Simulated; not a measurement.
# Co3Si: convergence and cost, part 3 of 4

Aim, for Co3Si: make a base run at the listed cell, then relax the cell with several choices of functional.

DFT PBE, scalar-relativistic, plane waves, PAW for the base; runs at other levels say so in their headings and inputs. Earlier steps stand in the parts before. Steps at another level of theory say so in their titles or inputs.

### Step 5. Relaxation, functional: PBEsol

File input.yaml:

```yaml
crystal:
  lattice:
    - [4.976470242, 0.0, 0.0]
    - [-2.488235121, 4.3097496507, 0.0]
    - [0.0, 0.0, 3.972794]
  atoms:
    - { symbol: Co, position: [0.167472, 0.334944, 0.75], spin: 1.12 }
    - { symbol: Co, position: [0.665056, 0.832528, 0.75], spin: 1.12 }
    - { symbol: Co, position: [0.167472, 0.832528, 0.75], spin: 1.12 }
    - { symbol: Co, position: [0.832528, 0.665056, 0.25], spin: 1.12 }
    - { symbol: Co, position: [0.334944, 0.167472, 0.25], spin: 1.12 }
    - { symbol: Co, position: [0.832528, 0.167472, 0.25], spin: 1.12 }
    - { symbol: Si, position: [0.6666666667, 0.3333333333, 0.75] }
    - { symbol: Si, position: [0.3333333333, 0.6666666667, 0.25] }
basis:
  ecutwfc: 420
kpoints:
  mp_grid: { grid: [12, 12, 10] }
hamiltonian:
  xc: pbesol
scf:
  occupations: { method: gaussian, width: 0.1 }
output:
  forces: true
  stress: true
  eigenvalues: true
  populations: true
magnetization:
  spin_polarized: true
relax:
  adjacent_minimum: "off"
  f_tol: 0.01
  max_steps: 60
  cell: { stress_tol: 0.05 }
```

Started as:

```
> dft run input.yaml --threads 2 --pin off --max-ram 5120MiB --backend cpu --events-out ev --progress --plain --runs-dir out
```

What it wrote:

```text
Warning: RAYON_NUM_THREADS=2 ignored (pool sized by the plan → 2); use --threads N
Engine: dft, x86_64-unknown-linux-gnu
Pseudopotentials: kind: paw
Pseudopotential: Co, paw, valence charge 17, recommended cutoff 420 eV (normal), Co.paw
Pseudopotential: Si, paw, valence charge 4, recommended cutoff 420 eV (normal), Si.paw
Functional definition: PBEsol
  exchange = pbesol_x
  correlation = pbesol_c
Crystal: 8 atoms, lattice volume = 85.206 Å³
Basis set: ecut = 420 eV, 1675 PW (Γ), exchange–correlation on 72×72×54 points (8 copies of the dense FFT grid, shifted against one another)
Bands: 71, of which v1, the nominal top of the filled ones, is band 55 counted from 1 (54 counted from 0)
Symmetry: 24 space group operations
Space group: P63/mmc (ITA 194), of the structure as read, at distance tolerance 4.4e-5 Å
Magnetic group: BNS 194.263 (UNI 1493), of the structure as read, at distance tolerance 4.4e-5 Å
k-points: 114 of 1440
Non-local potential: Co, projectors of the file, l = 0: 3, l = 1: 2, l = 2: 3, l = 3: 1
Non-local potential: Si, projectors of the file, l = 0: 2, l = 1: 2, l = 2: 2
PAW form: soft (Blöchl's): semilocal exchange-correlation on the pseudo side does not see the compensation charge
PAW frozen core: Co, regenerated for the run's functional, and the local potential with it (the file was generated under x = pbe(κ = 0.804, μ = 0.2195149727645171), c = pbe(β = 0.06672455060314922))
PAW frozen core: Si, regenerated for the run's functional, and the local potential with it (the file was generated under x = pbe(κ = 0.804, μ = 0.2195149727645171), c = pbe(β = 0.06672455060314922))
PAW one-centre angular grid: Co, 590 points (default); XC on 64 Gauss nodes
PAW one-centre angular grid: Si, 110 points (default); XC on 64 Gauss nodes
Initial density: superposition of atomic densities (chi_scale 0.1, normalization cell)
Starting moments: Σ|m| = 6.72 μB on 6 of 8 sites
Initial wavefunctions: pseudopotential atomic-orbital guess
Functional: x = pbesol(κ = 0.804, μ = 0.12345679012345678), c = pbesol(β = 0.046)
SCF iter   1: F=—  HF=-31799.670516 eV  |F-HF|=—  |Δ(HF+E_count)|=         —  Δρ=7.88e-2 (↑5.05e-2 ↓7.88e-2)  dr2=7.93e0  dr2_m=1.96e-1  M=6.304 μB ∫|m|=6.744 μB  β_m=0.30  ethr=3.10e-3  ⟨swp⟩=5.4  Hψ=53945  notcnv=0  defer=81
Mixer restart at iter 1: flushing history
preconditioner: auto → Kerker (q_TF=auto, 2.847 Å⁻¹)  [metal: Δε(μ)=0.002 eV  Ē_g=7.150 eV  σ=0.100 eV  W_gap=0.01  n_scr=26 (ndim 8)  ℏωp=31.7 eV  f_vac=0.000  D(μ)=11.71/eV (n_scr^D=162)]
spin=Collinear: Kerker preconditioning applied to the charge; magnetization (m = ρ↑ − ρ↓) channel mixes plain (no charge-response kernel on spin).
SCF iter   2: F=—  HF=-31797.107497 eV  |F-HF|=—  |Δ(HF+E_count)|=    2.56e0  Δρ=2.53e-2 (↑1.57e-2 ↓2.53e-2)  dr2=6.07e-1  dr2_m=2.07e-1  M=6.413 μB ∫|m|=6.926 μB  β_m=0.33  ethr=3.10e-3  ⟨swp⟩=2.0  Hψ=25935  notcnv=0  defer=1661
SCF iter   3: F=—  HF=-31799.633495 eV  |F-HF|=—  |Δ(HF+E_count)|=    2.53e0  Δρ=1.98e-2 (↑1.98e-2 ↓1.10e-2)  dr2=6.25e-1  dr2_m=9.33e-2  M=6.338 μB ∫|m|=6.933 μB  β_m=0.66  ethr=5.52e-4  ⟨swp⟩=2.0  Hψ=17988  notcnv=0  defer=1662
SCF iter   4: F=—  HF=-31803.308337 eV  |F-HF|=—  |Δ(HF+E_count)|=    3.67e0  Δρ=1.69e-2 (↑1.68e-2 ↓1.69e-2)  dr2=9.90e-1  dr2_m=2.29e-3  M=6.061 μB ∫|m|=6.812 μB  β_m=0.83  ethr=5.52e-4  ⟨swp⟩=2.0  Hψ=25234  notcnv=0  defer=1661
SCF iter   5: F=—  HF=-31803.528087 eV  |F-HF|=—  |Δ(HF+E_count)|=   2.20e-1  Δρ=6.83e-3 (↑6.83e-3 ↓3.57e-3)  dr2=4.06e-2  dr2_m=2.66e-3  M=5.787 μB ∫|m|=6.561 μB  β_m=0.92  ethr=5.52e-4  ⟨swp⟩=2.4  Hψ=27279  notcnv=0  defer=1657
SCF iter   6: F=—  HF=-31803.523515 eV  |F-HF|=—  |Δ(HF+E_count)|=         —  Δρ=5.39e-3 (↑5.39e-3 ↓1.27e-3)  dr2=8.76e-3  dr2_m=7.99e-3  M=5.661 μB ∫|m|=6.425 μB  β_m=0.92  ethr=3.69e-5  ⟨swp⟩=2.1  Hψ=25031  notcnv=0  defer=1657
Mixer restart at iter 6: flushing history
SCF iter   7: F=—  HF=-31803.526480 eV  |F-HF|=—  |Δ(HF+E_count)|=   2.97e-3  Δρ=2.82e-3 (↑2.46e-3 ↓2.82e-3)  dr2=1.07e-2  dr2_m=3.09e-5  M=5.669 μB ∫|m|=6.423 μB  β_m=0.78  ethr=7.96e-6  ⟨swp⟩=2.0  Hψ=30681  notcnv=0  defer=1663
SCF iter   8: F=—  HF=-31803.523230 eV  |F-HF|=—  |Δ(HF+E_count)|=   3.25e-3  Δρ=1.90e-3 (↑1.90e-3 ↓4.64e-4)  dr2=2.47e-3  dr2_m=4.35e-4  M=5.649 μB ∫|m|=6.401 μB  β_m=0.72  ethr=7.96e-6  ⟨swp⟩=2.0  Hψ=30658  notcnv=0  defer=1657
SCF iter   9: F=—  HF=-31803.522637 eV  |F-HF|=—  |Δ(HF+E_count)|=   5.92e-4  Δρ=7.63e-4 (↑7.63e-4 ↓1.17e-4)  dr2=2.23e-4  dr2_m=1.28e-4  M=5.648 μB ∫|m|=6.397 μB  β_m=0.86  ethr=2.24e-6  ⟨swp⟩=2.1  Hψ=20805  notcnv=0  defer=1662
SCF iter  10: F=—  HF=-31803.522552 eV  |F-HF|=—  |Δ(HF+E_count)|=   8.55e-5  Δρ=1.45e-4 (↑1.45e-4 ↓3.67e-5)  dr2=5.31e-6  dr2_m=5.81e-6  M=5.645 μB ∫|m|=6.392 μB  β_m=0.89  ethr=2.03e-7  ⟨swp⟩=2.5  Hψ=26561  notcnv=0  defer=1662
SCF iter  11: F=—  HF=-31803.522549 eV  |F-HF|=—  |Δ(HF+E_count)|=   3.02e-6  Δρ=4.60e-5 (↑4.60e-5 ↓1.03e-5)  dr2=6.19e-7  dr2_m=5.63e-7  M=5.645 μB ∫|m|=6.392 μB  β_m=0.94  ethr=4.83e-9  ⟨swp⟩=2.1  Hψ=25530  notcnv=0  defer=1662
SCF iter  12: F=—  HF=-31803.522549 eV  |F-HF|=—  |Δ(HF+E_count)|=   6.02e-9  Δρ=7.04e-6 (↑7.04e-6 ↓4.77e-6)  dr2=5.57e-9  dr2_m=2.65e-8  M=5.645 μB ∫|m|=6.391 μB  β_m=0.97  ethr=5.62e-10  ⟨swp⟩=2.0  Hψ=24838  notcnv=0  defer=1662
SCF iter  13: F=-31803.522549 eV  HF=-31803.522549 eV  |F-HF|=4.52e-9  |Δ(HF+E_count)|=   1.28e-9  Δρ=1.47e-6 (↑1.30e-6 ↓1.47e-6)  dr2=5.51e-9  dr2_m=1.22e-11  M=5.645 μB ∫|m|=6.391 μB  ethr=5.07e-12  ⟨swp⟩=6.8  Hψ=64394  notcnv=0
SCF 1 converged in 13 iterations: F = -31803.522549 eV  dr2 = 5.51e-9
relax step   1: F+E_penalty+E_count = -31803.52254890 eV  Δ(F+E_penalty+E_count) = +0.000e0 eV  max|allowed force component| = 9.395e-2 eV/Å  Δτ_max = 0.0000 Å  P = -8.086 GPa  Ω = 85.206 Å³  (13 SCF iters, dr2 threshold 1.00e-7 eV, accepted)
[... from here on, the SCF cycles and remarks between the steps are left out ...]
relax step   2: F+E_penalty+E_count = -31803.58561118 eV  Δ(F+E_penalty+E_count) = -6.306e-2 eV  max|allowed force component| = 3.290e-2 eV/Å  Δτ_max = 0.0015 Å  P = -4.078 GPa  Ω = 83.599 Å³  energy of the carried Pulay correction = +1.504e-3 eV  (10 SCF iters, dr2 threshold 8.00e-7 eV, accepted)
relax step   3: F+E_penalty+E_count = -31803.74156108 eV  Δ(F+E_penalty+E_count) = -1.559e-1 eV  max|allowed force component| = 2.747e-1 eV/Å  Δτ_max = 0.0005 Å  P = -3.800 GPa  Ω = 82.016 Å³  energy of the carried Pulay correction = +3.014e-3 eV  (15 SCF iters, dr2 threshold 8.00e-7 eV, accepted)
relax step   4: F+E_penalty+E_count = -31802.75515104 eV  Δ(F+E_penalty+E_count) = +9.864e-1 eV  max|allowed force component| = 5.008e-1 eV/Å  Δτ_max = 0.0224 Å  P = +40.548 GPa  Ω = 72.160 Å³  energy of the carried Pulay correction = +1.310e-2 eV  (12 SCF iters, dr2 threshold 8.00e-7 eV, rejected (line search))
relax step   5: F+E_penalty+E_count = -31803.76428113 eV  Δ(F+E_penalty+E_count) = -2.272e-2 eV  max|allowed force component| = 7.234e-2 eV/Å  Δτ_max = 0.0081 Å  P = -0.806 GPa  Ω = 81.081 Å³  energy of the carried Pulay correction = +3.920e-3 eV  (14 SCF iters, accepted)
relax step   6: F+E_penalty+E_count = -31803.76589832 eV  Δ(F+E_penalty+E_count) = -1.617e-3 eV  max|allowed force component| = 7.131e-3 eV/Å  Δτ_max = 0.0025 Å  P = +0.078 GPa  Ω = 80.816 Å³  energy of the carried Pulay correction = +4.178e-3 eV  (9 SCF iters, dr2 threshold 8.00e-7 eV, accepted)
relax step   7: F+E_penalty+E_count = -31803.76600026 eV  Δ(F+E_penalty+E_count) = -1.019e-4 eV  max|allowed force component| = 3.065e-3 eV/Å  Δτ_max = 0.0002 Å  P = +0.068 GPa  Ω = 80.818 Å³  energy of the carried Pulay correction = +4.177e-3 eV  (6 SCF iters, dr2 threshold 4.35e-7 eV, accepted)
relax step   8: F+E_penalty+E_count = -31803.76600992 eV  Δ(F+E_penalty+E_count) = -9.656e-6 eV  max|allowed force component| = 7.188e-4 eV/Å  Δτ_max = 0.0001 Å  P = -0.012 GPa  Ω = 80.841 Å³  energy of the carried Pulay correction = +4.154e-3 eV  (10 SCF iters, dr2 threshold 1.28e-7 eV, accepted)
relax step   9: F+E_penalty+E_count = -31803.76299738 eV  Δ(F+E_penalty+E_count) = +3.013e-3 eV  max|allowed force component| = 7.375e-4 eV/Å  Δτ_max = 0.0000 Å  P = -0.076 GPa  Ω = 80.841 Å³  stress off target by 7.69e-2 GPa  SCF on the basis re-selected at this cell (its energy is not comparable with the rows above)  (10 SCF iters)
relax step  10: F+E_penalty+E_count = -31803.76302386 eV  Δ(F+E_penalty+E_count) = -2.648e-5 eV  max|allowed force component| = 1.431e-4 eV/Å  Δτ_max = 0.0000 Å  P = -0.001 GPa  Ω = 80.819 Å³  energy of the carried Pulay correction = +2.107e-5 eV  (10 SCF iters, dr2 threshold 1.48e-8 eV, accepted)
relax step  11: F+E_penalty+E_count = -31803.76300344 eV  Δ(F+E_penalty+E_count) = +2.042e-5 eV  max|allowed force component| = 1.410e-4 eV/Å  Δτ_max = 0.0000 Å  P = -0.002 GPa  Ω = 80.819 Å³  stress off target by 2.12e-3 GPa  SCF on the basis re-selected at this cell (its energy is not comparable with the rows above)  (7 SCF iters)
basis re-selected at this cell: Δ(F+E_penalty+E_count) = +2.042e-5 eV, ΔP = -0.000 GPa vs the last step (what re-selecting the basis moved, of the pressure what is left beyond the Pulay correction that the steps carried, after the strain that the cell walked since its last selection, with what the two solves' SCF thresholds leave and, on support functions, any second-order correction that the steps lacked; it is no measure of the basis error at this ecutwfc). This SCF's stress stands 2.12e-3 GPa from its target on what of the cell is left free (relax.cell.stress_tol is 5.00e-2 GPa) and its largest allowed force component is 1.41e-4 eV/Å (relax.f_tol is 1.00e-2 eV/Å): within both
SCF converged after 7 iterations
Magnetization: 0.0000 μB (55.0000 up, 55.0000 down)
Absolute magnetization: 0.0000 μB (∫|ρ↑−ρ↓|, with the PAW one-centre terms)
Spin contamination: 0.0000 ħ² per cell (⟨S²⟩ above its minimum at these occupations)
Per-site moments (μB) at R_I (Å): [(1.7361727149148258e-6, 0.9931313206923863), (1.7361727150170455e-6, 0.9931313206923864), (1.7361727150063754e-6, 0.9931313206923863), (1.7361727150654147e-6, 0.9931313206923863), (1.7361727152401732e-6, 0.9931313206923863), (1.73617271505692e-6, 0.9931313206923863), (-1.205939282809239e-7, 0.9941455617281968), (-1.2059392861740192e-7, 0.9941455617281966)]
Free energy (F): -31803.763003 eV
Harris-Foulkes:  -31803.763003 eV  (|F-HF|=1.46e-11)
Internal energy: -31803.715288 eV  (E = F + TS)
E sigma→0 (E₀):  -31803.739146 eV
Entropy (-TS):   -0.047715 eV (-5.964 meV/atom)
Fermi energy:    18.982385 eV
--- Per-component energies (eV) ---
  E_band       = -1321.234702
  E_kinetic    = 2838.164199
  E_local      = -18822.627550  (includes V_loc(G=0)·N_el)
  E_nonlocal   = 2786.534209
  E_hartree    = 8076.118827
  E_xc         = -1068.447070
  E_vxc        = -1337.609944  (∫ρ·V_xc dr)
  E_paw        = -9897.978443  (= ΣΔE_a)
  E_vpaw       = -2937.934496  (= ΣTr[D̂ρ^β])
  E_aug_tail   = 0.000269  (compensation charges beyond the density's cutoff)
  E_ewald      = -15716.673366
  E_core_change = 1.193637  (= ΣΔE_core)
  E_smearing   = -0.047715  (= −TS)
  E_closure    = 0.000000  (closes the sum)
  Σ components = -31803.763003   (vs F -31803.763003, Δ=0.00e0)
--- Forces (eV/Å), atoms counted from 1 ---
  atom   1  Co     0.00000000     0.00014104    -0.00000000
  atom   2  Co    -0.00012214    -0.00007052     0.00000000
  atom   3  Co     0.00012214    -0.00007052    -0.00000000
  atom   4  Co     0.00000000    -0.00014104     0.00000000
  atom   5  Co     0.00012214     0.00007052    -0.00000000
  atom   6  Co    -0.00012214     0.00007052     0.00000000
  atom   7  Si    -0.00000000    -0.00000000    -0.00000000
  atom   8  Si    -0.00000000     0.00000000     0.00000000
  max |Σ_I F_I| component: 2.77e-17 eV/Å
--- Stress (GPa, compression-positive) ---
       -0.002123      -0.000000       0.000000
       -0.000000      -0.002123       0.000000
        0.000000       0.000000      -0.000318
  P = ⅓ Tr σ = -0.0015 GPa (-0.015 kbar)
--- Band table (eV; the first three rows and the last of 228) ---
  k-point 0 ↑: bands = ["-75.6515", "-75.6006", "-75.6006", "-75.5931", "-75.5722", "-75.5722", "-39.2369", "-39.2253", "-39.1502", "-39.1298", "-39.1298", "-39.1228", "-39.1228", "-39.1042", "-39.1042", "-39.0330", "-38.9705", "-38.9705", "-38.9220", "-38.9196", "-38.9060", "-38.9060", "-38.9016", "-38.9016", "6.7093", "10.6349", "13.9232", "14.0801", "14.0801", "14.1287", "14.1287", "14.4709", "14.5809", "15.1278", "15.1278", "15.5104", "15.5104", "15.9660", "16.5383", "16.6692", "16.8259", "17.0519", "17.0519", "17.1814", "17.1814", "18.0729", "18.0729", "18.2175", "18.2175", "18.5127", "18.5127", "18.5761", "18.5761", "18.6667", "19.4050", "19.5692", "19.5986", "19.7752", "20.1461", "20.1461", "20.9615", "20.9615", "22.6989", "23.9420", "25.9833", "25.9833", "27.0930", "27.0930", "27.4829", "28.2813", "28.2813"]
[... 3 lines left out ...]
--- Relaxed structure (9 steps of the walk, 8 accepted, 2 SCFs on fresh bases) ---
  F+E_penalty+E_count = -31803.76300344 eV   max|allowed force component| = 1.410e-4 eV/Å   (the final SCF, on the basis selected at the relaxed cell)
  cell:  # Å, volume = 80.8187 Å³
    - [4.889130881045877, 1.4520474363659356e-34, 3.20895003405855e-18]
    - [-2.4445654405229384, 4.234111545412724, -1.6044750170292753e-18]
    - [2.561754983298564e-18, -2.02858629896941e-34, 3.9040729518970587]
  atoms:
    - { symbol: Co, position: [0.16641889118432587, 0.33283778236865175, 0.7499999999999999] }
    - { symbol: Co, position: [0.6671622176313481, 0.8335811088156739, 0.7499999999999999] }
    - { symbol: Co, position: [0.16641889118432585, 0.8335811088156739, 0.7499999999999999] }
    - { symbol: Co, position: [0.8335811088156742, 0.6671622176313481, 0.24999999999999997] }
    - { symbol: Co, position: [0.3328377823686518, 0.16641889118432587, 0.24999999999999997] }
    - { symbol: Co, position: [0.8335811088156742, 0.16641889118432587, 0.24999999999999997] }
    - { symbol: Si, position: [0.6666666666666666, 0.3333333333333333, 0.7499999999999999] }
    - { symbol: Si, position: [0.3333333333333333, 0.6666666666666666, 0.24999999999999997] }
--- Löwdin populations: 8 sites ---
  site symbol       q [e]    m [muB]
     0     Co     16.6634     0.0000
     1     Co     16.6634     0.0000
     2     Co     16.6634     0.0000
     3     Co     16.6634     0.0000
     4     Co     16.6634     0.0000
     5     Co     16.6634     0.0000
     6     Si      4.3798    -0.0000
     7     Si      4.3798    -0.0000
  spilling = 0.011454 (of n_electrons = 110.000000)
```

It took 13 min on 2 threads of Intel Xeon at 2.70GHz, shared host; peak memory 1.2 GiB.

The steps of the relaxation:

```
step  energy from step 1 (eV/cell)  largest force component (eV/Å)  pressure (GPa)  volume (Å³)
   1                        0.0000                          0.0939           -8.09        85.21
   2                       -0.0631                          0.0329           -4.08        83.60
   3                       -0.2190                          0.2747           -3.80        82.02
   4                        0.7674                          0.5008           40.55        72.16
   5                       -0.2417                          0.0723           -0.81        81.08
   6                       -0.2433                          0.0071            0.08        80.82
   7                       -0.2435                          0.0031            0.07        80.82
   8                       -0.2435                          0.0007           -0.01        80.84
   9                       -0.2404                          0.0007           -0.08        80.84
  10                       -0.2405                          0.0001            0.00        80.82
  11                       -0.2405                          0.0001            0.00        80.82
```

Step 1 is the start. Steps 9, 11 each repeat the geometry before them on a plane-wave basis chosen anew, so the energy can jump there without any move. Step 4 was tried and not accepted.

|  | before | after | change |
| --- | --- | --- | --- |
| a (Å) | 4.976 | 4.889 | -1.8 % |
| b (Å) | 4.976 | 4.889 | -1.8 % |
| c (Å) | 3.973 | 3.904 | -1.7 % |
| volume (Å³/atom) | 10.65 | 10.10 | -5.1 % |
| shortest distance (Å) | 2.447 | 2.408 | -1.6 % |
| space group (0.01 Å) | P6_3/mmc | P6_3/mmc | same |

The run keeps the 24 symmetry operations of the start, so it could not have lowered the symmetry.

Read-out: -3975.4674 eV/atom at zero smearing, volume 10.10 Å³/atom and no gap on the mesh. The log warns that the starting moments were lost.

(Continued in part 4 of 4.)
